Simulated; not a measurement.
# C₇H₁₈AuOP: single points with varied inputs

Aim: run C₇H₁₈AuOP under a spread of inputs, and see what each costs and gives.

Program: an electronic-structure code, Gaussian basis. Level of theory: the settings change from run to run. These are calculated values, not measurements.

## (1) The molecule

The structure was relaxed beforehand with PBE0-D4 in a triple-zeta def2 set. Au takes a core potential in def2 sets; no spin-orbit term is included.

SMILES `CC[P+](CC)(CC)[Au-][O]C`, 28 atoms, charge 0, spin multiplicity 1.

Atoms are counted from 1 here; the program's logs count them from 0.

Bond lengths: C1–C2 1.521 Å, C1–H11 1.092 Å, C1–H12 1.092 Å, C1–H13 1.092 Å, C2–P3 1.827 Å, C2–H14 1.094 Å, C2–H15 1.094 Å, P3–C4 1.827 Å, P3–C6 1.829 Å, P3–Au8 2.220 Å, C4–C5 1.521 Å, C4–H16 1.093 Å, C4–H17 1.095 Å, C5–H18 1.092 Å, C5–H19 1.092 Å, C5–H20 1.092 Å, C6–C7 1.520 Å, C6–H21 1.093 Å and more. Angles: C2–C1–H11 110.5°, C2–C1–H12 111.7°, C2–C1–H13 110.9°, H11–C1–H12 107.5°, H11–C1–H13 108.2°, H12–C1–H13 107.8°, C1–C2–P3 113.0°, C1–C2–H14 110.3°, C1–C2–H15 110.9°, P3–C2–H14 106.1°, P3–C2–H15 109.0°, H14–C2–H15 107.3°, C2–P3–C4 104.0°, C2–P3–C6 104.5°, C2–P3–Au8 114.7°, C4–P3–C6 105.3°, C4–P3–Au8 114.4°, C6–P3–Au8 112.8° and more.

## (2) wPBEh/ANO-RCC-VTZP

Options: charge +1, multiplicity 2.

File in.yaml:

```yaml
crystal:
  periodic: [false, false, false]
  atoms:
    - {symbol: C, position_ang: [-1.047974, -1.882883, -2.003374]}
    - {symbol: C, position_ang: [-0.597281, -0.432920, -1.909284]}
    - {symbol: P, position_ang: [-0.194381, 0.080000, -0.202571]}
    - {symbol: C, position_ang: [-1.817694, 0.149248, 0.632988]}
    - {symbol: C, position_ang: [-1.735814, 0.719452, 2.040345]}
    - {symbol: C, position_ang: [0.340066, 1.821607, -0.361248]}
    - {symbol: C, position_ang: [-0.652665, 2.789020, -0.984815]}
    - {symbol: Au, position_ang: [1.311430, -1.192414, 0.818953]}
    - {symbol: O, position_ang: [2.581274, -2.382440, 1.758855]}
    - {symbol: C, position_ang: [3.950397, -2.136601, 1.733767]}
    - {symbol: H, position_ang: [-1.215307, -2.165223, -3.044686]}
    - {symbol: H, position_ang: [-1.982227, -2.051093, -1.463590]}
    - {symbol: H, position_ang: [-0.294914, -2.553534, -1.584673]}
    - {symbol: H, position_ang: [0.314865, -0.280340, -2.494399]}
    - {symbol: H, position_ang: [-1.359157, 0.240187, -2.313827]}
    - {symbol: H, position_ang: [-2.188099, -0.878931, 0.663332]}
    - {symbol: H, position_ang: [-2.512673, 0.721518, 0.010299]}
    - {symbol: H, position_ang: [-1.024106, 0.157242, 2.648528]}
    - {symbol: H, position_ang: [-1.417231, 1.764305, 2.034784]}
    - {symbol: H, position_ang: [-2.710326, 0.675153, 2.530486]}
    - {symbol: H, position_ang: [0.622470, 2.142775, 0.645081]}
    - {symbol: H, position_ang: [1.273092, 1.790611, -0.932108]}
    - {symbol: H, position_ang: [-1.576035, 2.852913, -0.405348]}
    - {symbol: H, position_ang: [-0.916003, 2.503234, -2.004915]}
    - {symbol: H, position_ang: [-0.225990, 3.793437, -1.028013]}
    - {symbol: H, position_ang: [4.382350, -2.168690, 0.720293]}
    - {symbol: H, position_ang: [4.229813, -1.164646, 2.171868]}
    - {symbol: H, position_ang: [4.462128, -2.910997, 2.323252]}
basis:
  gaussian: {orbitals: ANO-RCC-VTZP}
total_charge: 1
magnetization: {spin_polarized: true, initial_magnetization: 1}
hamiltonian: {xc: {name: wPBEh}}
output: {forces: true}
```

The run is started by

```bash
$ dft run in.yaml --threads 11 --pin off --events-out ev --progress --plain --max-ram 110592MiB --backend cuda --devices 0, --max-vram 75GiB
```

The program printed, shortened:

```text
Functional definition: wPBEh
  name "wPBEh"
  cite "Heyd, Scuseria & Ernzerhof, J. Chem. Phys. 118, 8207 (2003) doi:10.1063/1.1564060"
  cite "Krukau, Vydrov, Izmaylov & Scuseria, J. Chem. Phys. 125, 224106 (2006) doi:10.1063/1.2404663"
  cite "Heyd & Scuseria, J. Chem. Phys. 120, 7274 (2004) doi:10.1063/1.1668634"
  cite "Ernzerhof & Perdew, J. Chem. Phys. 109, 3313 (1998) doi:10.1063/1.476928"
  cite "Perdew, Burke & Ernzerhof, Phys. Rev. Lett. 77, 3865 (1996) doi:10.1103/PhysRevLett.77.3865"
  parent pbe
[...]
4355 factors; their error is unknown
255 factors; integrals over basis functions are off by at most 7.2e-7 eV
[...]
mean field -536387.19455399 eV, -19711.8658235603 hartree, gradient 2.0e-5 eV, S^2 0.755921; 2 other end points of the search recorded, 0 dependent functions left out
[...]
reference -536387.19464006 eV, -19711.8658267232 hartree; 81, 80 occupied and 529, 530 virtual orbitals, 4355 factors
Total energy: -536387.19464006 eV, -19711.8658267232 hartree
Relativity: scalar
Atom 0 at    -1.047974    -1.882883    -2.003374 Å, force    -0.079359    -0.075047     0.017134 eV/Å
Atom 1 at    -0.597281    -0.432920    -1.909284 Å, force     0.306294    -0.324974    -0.106411 eV/Å
Atom 2 at    -0.194381     0.080000    -0.202571 Å, force    -1.270587     1.178045    -0.853178 eV/Å
Atom 3 at    -1.817694     0.149248     0.632988 Å, force     0.052685    -0.299684     0.290165 eV/Å
[...]
Atom 12 at    -0.294914    -2.553534    -1.584673 Å, force    -0.029834    -0.042974    -0.070302 eV/Å
Atom 13 at     0.314865    -0.280340    -2.494399 Å, force    -0.056050     0.015087    -0.022673 eV/Å
Atom 14 at    -1.359157     0.240187    -2.313827 Å, force     0.083000     0.029041     0.183620 eV/Å
Atom 15 at    -2.188099    -0.878931     0.663332 Å, force    -0.044238     0.041300    -0.008352 eV/Å
Atom 16 at    -2.512673     0.721518     0.010299 Å, force     0.175621    -0.044149    -0.054703 eV/Å
Atom 17 at    -1.024106     0.157242     2.648528 Å, force    -0.061485     0.012283     0.055186 eV/Å
Atom 18 at    -1.417231     1.764305     2.034784 Å, force    -0.036217    -0.050164     0.016541 eV/Å
Atom 19 at    -2.710326     0.675153     2.530486 Å, force     0.080236    -0.014482    -0.039082 eV/Å
Atom 20 at     0.622470     2.142775     0.645081 Å, force    -0.007397     0.047968    -0.026749 eV/Å
Atom 21 at     1.273092     1.790611    -0.932108 Å, force    -0.020687     0.035596    -0.002173 eV/Å
Atom 22 at    -1.576035     2.852913    -0.405348 Å, force     0.055739     0.024955    -0.028114 eV/Å
Atom 23 at    -0.916003     2.503234    -2.004915 Å, force     0.027612     0.040201     0.048033 eV/Å
Atom 24 at    -0.225990     3.793437    -1.028013 Å, force     0.024049    -0.107992     0.033359 eV/Å
Atom 25 at     4.382350    -2.168690     0.720293 Å, force    -0.448280     0.215591    -0.085308 eV/Å
Atom 26 at     4.229813    -1.164646     2.171868 Å, force    -0.436139     0.113843    -0.241480 eV/Å
Atom 27 at     4.462128    -2.910997     2.323252 Å, force    -0.193324     0.141305    -0.124798 eV/Å
Dipole moment:     0.271553     0.279800    -0.177942 e Å
```

Wall time 20 s (1 × H100 with 11 threads of AMD EPYC 7R13, shared host); peak host memory 3.1 GiB.

Largest force 1.931 eV/Å, ⟨S²⟩ 0.756.

## (3) B3LYP5/def2-mTZVPP

Options: coordinates scaled by 0.96, high accuracy, the search for lower states set to full.

File in.yaml:

```yaml
crystal:
  periodic: [false, false, false]
  atoms:
    - {symbol: C, position_ang: [-1.006055, -1.807567, -1.923239]}
    - {symbol: C, position_ang: [-0.573390, -0.415603, -1.832913]}
    - {symbol: P, position_ang: [-0.186605, 0.076800, -0.194468]}
    - {symbol: C, position_ang: [-1.744986, 0.143278, 0.607669]}
    - {symbol: C, position_ang: [-1.666381, 0.690674, 1.958731]}
    - {symbol: C, position_ang: [0.326463, 1.748743, -0.346798]}
    - {symbol: C, position_ang: [-0.626558, 2.677459, -0.945423]}
    - {symbol: Au, position_ang: [1.258973, -1.144717, 0.786195]}
    - {symbol: O, position_ang: [2.478023, -2.287143, 1.688501]}
    - {symbol: C, position_ang: [3.792381, -2.051137, 1.664416]}
    - {symbol: H, position_ang: [-1.166694, -2.078614, -2.922899]}
    - {symbol: H, position_ang: [-1.902938, -1.969049, -1.405047]}
    - {symbol: H, position_ang: [-0.283117, -2.451392, -1.521286]}
    - {symbol: H, position_ang: [0.302270, -0.269126, -2.394623]}
    - {symbol: H, position_ang: [-1.304790, 0.230579, -2.221274]}
    - {symbol: H, position_ang: [-2.100575, -0.843774, 0.636799]}
    - {symbol: H, position_ang: [-2.412166, 0.692657, 0.009887]}
    - {symbol: H, position_ang: [-0.983142, 0.150952, 2.542587]}
    - {symbol: H, position_ang: [-1.360542, 1.693732, 1.953392]}
    - {symbol: H, position_ang: [-2.601913, 0.648147, 2.429267]}
    - {symbol: H, position_ang: [0.597571, 2.057064, 0.619278]}
    - {symbol: H, position_ang: [1.222169, 1.718987, -0.894823]}
    - {symbol: H, position_ang: [-1.512993, 2.738796, -0.389134]}
    - {symbol: H, position_ang: [-0.879363, 2.403105, -1.924719]}
    - {symbol: H, position_ang: [-0.216951, 3.641700, -0.986893]}
    - {symbol: H, position_ang: [4.207056, -2.081942, 0.691481]}
    - {symbol: H, position_ang: [4.060621, -1.118060, 2.084994]}
    - {symbol: H, position_ang: [4.283643, -2.794557, 2.230322]}
basis:
  gaussian: {orbitals: def2-mTZVPP}
hamiltonian: {xc: {name: B3LYP5}}
accuracy: high
scf: {lower_state_search: full}
output: {forces: true}
```

The command is unchanged.

The program printed, shortened:

```text
Functional definition: B3LYP5
  name "B3LYP5"
  cite "Stephens, Devlin, Chabalowski & Frisch, J. Phys. Chem. 98, 11623 (1994) doi:10.1021/j100096a001"
  cite "Becke, Phys. Rev. A 38, 3098 (1988) doi:10.1103/PhysRevA.38.3098"
  cite "Lee, Yang & Parr, Phys. Rev. B 37, 785 (1988) doi:10.1103/PhysRevB.37.785"
  cite "Vosko, Wilk & Nusair, Can. J. Phys. 58, 1200 (1980) doi:10.1139/p80-159"
[...]
7111 factors; integrals over basis functions are off by at most 1.6e-7 eV
[...]
mean field -22577.17784137 eV, -829.6959823095 hartree, gradient 5.1e-8 eV, S^2 0.000000; 2 other end points of the search recorded, 0 dependent functions left out
[...]
reference -22577.17790566 eV, -829.6959846723 hartree; 51, 51 occupied and 259, 259 virtual orbitals, 7111 factors
Total energy: -22577.17790566 eV, -829.6959846723 hartree
[...]
Atom 18 at    -1.360542     1.693732     1.953392 Å, force     0.472110     1.619655     0.098888 eV/Å
Atom 19 at    -2.601913     0.648147     2.429267 Å, force    -1.488774    -0.022884     0.850312 eV/Å
Atom 20 at     0.597571     2.057064     0.619278 Å, force     0.512900     0.556428     1.497045 eV/Å
Atom 21 at     1.222169     1.718987    -0.894823 Å, force     1.466175     0.017394    -0.821704 eV/Å
Atom 22 at    -1.512993     2.738796    -0.389134 Å, force    -1.454360     0.185625     0.833695 eV/Å
Atom 23 at    -0.879363     2.403105    -1.924719 Å, force    -0.454105    -0.348925    -1.591995 eV/Å
Atom 24 at    -0.216951     3.641700    -0.986893 Å, force     0.583410     1.602088    -0.109281 eV/Å
Atom 25 at     4.207056    -2.081942     0.691481 Å, force     0.741694    -0.045561    -1.494550 eV/Å
Atom 26 at     4.060621    -1.118060     2.084994 Å, force     0.515321     1.444049     0.660911 eV/Å
Atom 27 at     4.283643    -2.794557     2.230322 Å, force     0.945078    -1.143228     0.889846 eV/Å
Dipole moment:    -0.910269     0.941240    -0.714866 e Å
```

It took 6.5 s on 1 × H100 with 11 threads of AMD EPYC 7R13, shared host.

Largest force 2.629 eV/Å, dipole 7.17 D.

## (4) PBE-QIDH/def2-SVPD

Options: multiplicity 3, relativity set to scalar.

File in.yaml:

```yaml
crystal:
  periodic: [false, false, false]
  atoms:
    - {symbol: C, position_ang: [-1.047974, -1.882883, -2.003374]}
    - {symbol: C, position_ang: [-0.597281, -0.432920, -1.909284]}
    - {symbol: P, position_ang: [-0.194381, 0.080000, -0.202571]}
    - {symbol: C, position_ang: [-1.817694, 0.149248, 0.632988]}
    - {symbol: C, position_ang: [-1.735814, 0.719452, 2.040345]}
    - {symbol: C, position_ang: [0.340066, 1.821607, -0.361248]}
    - {symbol: C, position_ang: [-0.652665, 2.789020, -0.984815]}
    - {symbol: Au, position_ang: [1.311430, -1.192414, 0.818953]}
    - {symbol: O, position_ang: [2.581274, -2.382440, 1.758855]}
    - {symbol: C, position_ang: [3.950397, -2.136601, 1.733767]}
    - {symbol: H, position_ang: [-1.215307, -2.165223, -3.044686]}
    - {symbol: H, position_ang: [-1.982227, -2.051093, -1.463590]}
    - {symbol: H, position_ang: [-0.294914, -2.553534, -1.584673]}
    - {symbol: H, position_ang: [0.314865, -0.280340, -2.494399]}
    - {symbol: H, position_ang: [-1.359157, 0.240187, -2.313827]}
    - {symbol: H, position_ang: [-2.188099, -0.878931, 0.663332]}
    - {symbol: H, position_ang: [-2.512673, 0.721518, 0.010299]}
    - {symbol: H, position_ang: [-1.024106, 0.157242, 2.648528]}
    - {symbol: H, position_ang: [-1.417231, 1.764305, 2.034784]}
    - {symbol: H, position_ang: [-2.710326, 0.675153, 2.530486]}
    - {symbol: H, position_ang: [0.622470, 2.142775, 0.645081]}
    - {symbol: H, position_ang: [1.273092, 1.790611, -0.932108]}
    - {symbol: H, position_ang: [-1.576035, 2.852913, -0.405348]}
    - {symbol: H, position_ang: [-0.916003, 2.503234, -2.004915]}
    - {symbol: H, position_ang: [-0.225990, 3.793437, -1.028013]}
    - {symbol: H, position_ang: [4.382350, -2.168690, 0.720293]}
    - {symbol: H, position_ang: [4.229813, -1.164646, 2.171868]}
    - {symbol: H, position_ang: [4.462128, -2.910997, 2.323252]}
basis:
  gaussian: {orbitals: def2-SVPD}
magnetization: {spin_polarized: true, initial_magnetization: 2}
hamiltonian: {xc: {name: PBE-QIDH}, pseudopotentials: {relativity: scalar}}
output: {forces: true}
```

Launched as before.

The program printed, shortened:

```text
Functional definition: PBE-QIDH
  name "PBE-QIDH"
  cite "Brémond, Sancho-García, Pérez-Jiménez & Adamo, J. Chem. Phys. 141, 031101 (2014) doi:10.1063/1.4890314"
  cite "Perdew, Burke & Ernzerhof, Phys. Rev. Lett. 77, 3865 (1996) doi:10.1103/PhysRevLett.77.3865"
[...]
3600 factors; integrals over basis functions are off by at most 1.1e-3 eV
[...]
mean field -22548.67825651 eV, -828.6486418839 hartree, gradient 1.6e-6 eV, S^2 2.014114; 8 other end points of the search recorded, 0 dependent functions left out
13 core orbitals not correlated: weight in the atoms' cores, before any rotation towards them, 1.000 or more for the frozen orbitals, at most 0.000 for the correlated occupied ones
reference -22548.67828224 eV, -828.6486428294 hartree; 39, 37 occupied and 314, 316 virtual orbitals, 3600 factors
second order -54.87398663 eV of doubles, -0.00000000 eV of singles
[...]
Atom 18 at    -1.417231     1.764305     2.034784 Å, force     0.016911     0.119065    -0.022796 eV/Å
Atom 19 at    -2.710326     0.675153     2.530486 Å, force    -0.076570    -0.005188     0.036334 eV/Å
Atom 20 at     0.622470     2.142775     0.645081 Å, force     0.051055     0.066936     0.120360 eV/Å
Atom 21 at     1.273092     1.790611    -0.932108 Å, force     0.058484    -0.069385    -0.008748 eV/Å
Atom 22 at    -1.576035     2.852913    -0.405348 Å, force    -0.121598     0.006186     0.059918 eV/Å
Atom 23 at    -0.916003     2.503234    -2.004915 Å, force    -0.015965    -0.039358    -0.094736 eV/Å
Atom 24 at    -0.225990     3.793437    -1.028013 Å, force     0.065763     0.056973     0.006574 eV/Å
Atom 25 at     4.382350    -2.168690     0.720293 Å, force    -0.626063     0.253853    -0.233840 eV/Å
Atom 26 at     4.229813    -1.164646     2.171868 Å, force    -0.500150     0.155135    -0.318245 eV/Å
Atom 27 at     4.462128    -2.910997     2.323252 Å, force    -0.131986    -0.063620    -0.000331 eV/Å
Dipole moment:    -0.165466     0.220678     0.024918 e Å
```

Wall time 13 s (1 × H100 with 11 threads of AMD EPYC 7R13, shared host); peak host memory 4.1 GiB.

Largest force 1.800 eV/Å, dipole 1.33 D, ⟨S²⟩ 2.014.

## (5) CCSD/def2-SVP

Options: multiplicity 3, a grid of angular degree 23, relativity set to scalar, correlated electrons set to outside_noble_gas.

Edit in.yaml of step 4 so:

```diff
@@ -32,5 +32,5 @@
 basis:
-  gaussian: {orbitals: def2-SVPD}
+  gaussian: {orbitals: def2-SVP, final_grid: {core_spheres: 8, valence_spheres: 7, degree: 23}}
 magnetization: {spin_polarized: true, initial_magnetization: 2}
-hamiltonian: {xc: {name: PBE-QIDH}, pseudopotentials: {relativity: scalar}}
-output: {forces: true}
+hamiltonian: {xc: {name: HF}, pseudopotentials: {relativity: scalar}}
+correlation: {method: ccsd, electrons: outside_noble_gas}
```

The command is unchanged.

The program printed, shortened:

```text
Functional definition: HF
  name "HF"
  cite "Fock, Z. Phys. 61, 126 (1930) doi:10.1007/BF01340294"
  parent pbe
[...]
2565 factors; integrals over basis functions are off by at most 1.4e-3 eV
[...]
mean field -22485.32168031 eV, -826.3203306528 hartree, gradient 8.8e-6 eV, S^2 2.019818; 21 other end points of the search recorded, 0 dependent functions left out
determinant -22485.32168031 eV, -826.3203306528 hartree, with singles and doubles -22531.53653170 eV, -828.0186951161 hartree
determinant -22485.20156217 eV, -826.3159163927 hartree, with singles and doubles -22531.43236926 eV, -828.0148672170 hartree
determinant -22484.89714690 eV, -826.3047293380 hartree, with singles and doubles -22531.15837712 eV, -828.0047981915 hartree
determinant -22484.50279352 eV, -826.2902371185 hartree, with singles and doubles -22530.98072700 eV, -827.9982696699 hartree
[...]
determinant -22485.32168031 eV, -826.3203306528 hartree, with singles and doubles -22531.54983866 eV, -828.0191841377 hartree
determinant -22485.20156217 eV, -826.3159163927 hartree, with singles and doubles -22531.44603574 eV, -828.0153694508 hartree
determinant -22484.89714690 eV, -826.3047293380 hartree, with singles and doubles -22531.19486420 eV, -828.0061390669 hartree
determinant -22484.40436339 eV, -826.2866198780 hartree, with singles and doubles -22531.15897137 eV, -828.0048200297 hartree
17 core orbitals not correlated: weight in the atoms' cores, before any rotation towards them, 1.000 or more for the frozen orbitals, at most 0.000 for the correlated occupied ones
reference -22485.32168031 eV, -826.3203306528 hartree; 35, 33 occupied and 200, 202 virtual orbitals, 2565 factors
second order -43.43738808 eV of doubles, -0.00000000 eV of singles
cycle   1  -46.22816007 eV  change   -1.7e-6 eV  update   4.1e-6
Total energy: -22531.54984038 eV, -828.0191842009 hartree
Relativity: scalar
```

Run time: 1.9 min. Hardware: 1 × H100 with 11 threads of AMD EPYC 7R13, shared host; peak host memory 8.3 GiB.

⟨S²⟩ 2.020, T1 0.020.

## (6) rPW86-PBE/def2-mTZVPP

Set apart from the defaults: coordinates scaled by 1.05.

File in.yaml:

```yaml
crystal:
  periodic: [false, false, false]
  atoms:
    - {symbol: C, position_ang: [-1.100373, -1.977027, -2.103542]}
    - {symbol: C, position_ang: [-0.627145, -0.454566, -2.004748]}
    - {symbol: P, position_ang: [-0.204100, 0.084000, -0.212700]}
    - {symbol: C, position_ang: [-1.908578, 0.156710, 0.664638]}
    - {symbol: C, position_ang: [-1.822604, 0.755424, 2.142362]}
    - {symbol: C, position_ang: [0.357069, 1.912688, -0.379311]}
    - {symbol: C, position_ang: [-0.685298, 2.928471, -1.034056]}
    - {symbol: Au, position_ang: [1.377002, -1.252034, 0.859901]}
    - {symbol: O, position_ang: [2.710338, -2.501562, 1.846798]}
    - {symbol: C, position_ang: [4.147917, -2.243431, 1.820455]}
    - {symbol: H, position_ang: [-1.276072, -2.273484, -3.196921]}
    - {symbol: H, position_ang: [-2.081339, -2.153648, -1.536770]}
    - {symbol: H, position_ang: [-0.309659, -2.681210, -1.663907]}
    - {symbol: H, position_ang: [0.330608, -0.294357, -2.619119]}
    - {symbol: H, position_ang: [-1.427114, 0.252196, -2.429518]}
    - {symbol: H, position_ang: [-2.297504, -0.922877, 0.696499]}
    - {symbol: H, position_ang: [-2.638306, 0.757594, 0.010814]}
    - {symbol: H, position_ang: [-1.075312, 0.165104, 2.780955]}
    - {symbol: H, position_ang: [-1.488092, 1.852520, 2.136523]}
    - {symbol: H, position_ang: [-2.845843, 0.708911, 2.657011]}
    - {symbol: H, position_ang: [0.653593, 2.249914, 0.677335]}
    - {symbol: H, position_ang: [1.336747, 1.880141, -0.978713]}
    - {symbol: H, position_ang: [-1.654837, 2.995558, -0.425616]}
    - {symbol: H, position_ang: [-0.961803, 2.628396, -2.105161]}
    - {symbol: H, position_ang: [-0.237290, 3.983109, -1.079414]}
    - {symbol: H, position_ang: [4.601467, -2.277124, 0.756307]}
    - {symbol: H, position_ang: [4.441304, -1.222879, 2.280462]}
    - {symbol: H, position_ang: [4.685235, -3.056547, 2.439415]}
basis:
  gaussian: {orbitals: def2-mTZVPP}
hamiltonian: {xc: {name: rPW86-PBE}}
output: {forces: true}
```

Launched as before.

The program printed, shortened:

```text
Functional definition: rPW86-PBE
  name "rPW86-PBE"
  cite "Murray, Lee & Langreth, J. Chem. Theory Comput. 5, 2754 (2009) doi:10.1021/ct900365q"
  cite "Perdew, Burke & Ernzerhof, Phys. Rev. Lett. 77, 3865 (1996) doi:10.1103/PhysRevLett.77.3865"
  parent pbe
[...]
3056 factors; their error is unknown
[...]
mean field -22622.01327837 eV, -831.3436542289 hartree, gradient 1.9e-5 eV, S^2 0.000000; 0 other end points of the search recorded, 0 dependent functions left out
[...]
reference -22622.01345598 eV, -831.3436607557 hartree; 51, 51 occupied and 259, 259 virtual orbitals, 3056 factors
Total energy: -22622.01345598 eV, -831.3436607557 hartree
Atom 0 at    -1.100373    -1.977027    -2.103542 Å, force    -0.041640    -0.176391     0.024775 eV/Å
Atom 1 at    -0.627145    -0.454566    -2.004748 Å, force    -0.056751    -0.003080    -0.636948 eV/Å
[...]
Atom 18 at    -1.488092     1.852520     2.136523 Å, force    -0.412824    -1.350593    -0.045188 eV/Å
Atom 19 at    -2.845843     0.708911     2.657011 Å, force     1.233427     0.027724    -0.688229 eV/Å
Atom 20 at     0.653593     2.249914     0.677335 Å, force    -0.423941    -0.413663    -1.290151 eV/Å
Atom 21 at     1.336747     1.880141    -0.978713 Å, force    -1.237379     0.042449     0.689778 eV/Å
Atom 22 at    -1.654837     2.995558    -0.425616 Å, force     1.212627    -0.118880    -0.717360 eV/Å
Atom 23 at    -0.961803     2.628396    -2.105161 Å, force     0.371242     0.328991     1.321036 eV/Å
Atom 24 at    -0.237290     3.983109    -1.079414 Å, force    -0.495316    -1.316143     0.081858 eV/Å
Atom 25 at     4.601467    -2.277124     0.756307 Å, force    -0.610522     0.021409     1.265868 eV/Å
Atom 26 at     4.441304    -1.222879     2.280462 Å, force    -0.421507    -1.228530    -0.538550 eV/Å
Atom 27 at     4.685235    -3.056547     2.439415 Å, force    -0.805065     0.929947    -0.728132 eV/Å
Dipole moment:    -1.003328     1.033147    -0.782690 e Å
```

Wall time 2.4 s (1 × H100 with 11 threads of AMD EPYC 7R13, shared host).

Largest force 1.429 eV/Å, dipole 7.87 D.

(Continued in part 2 of 2.)
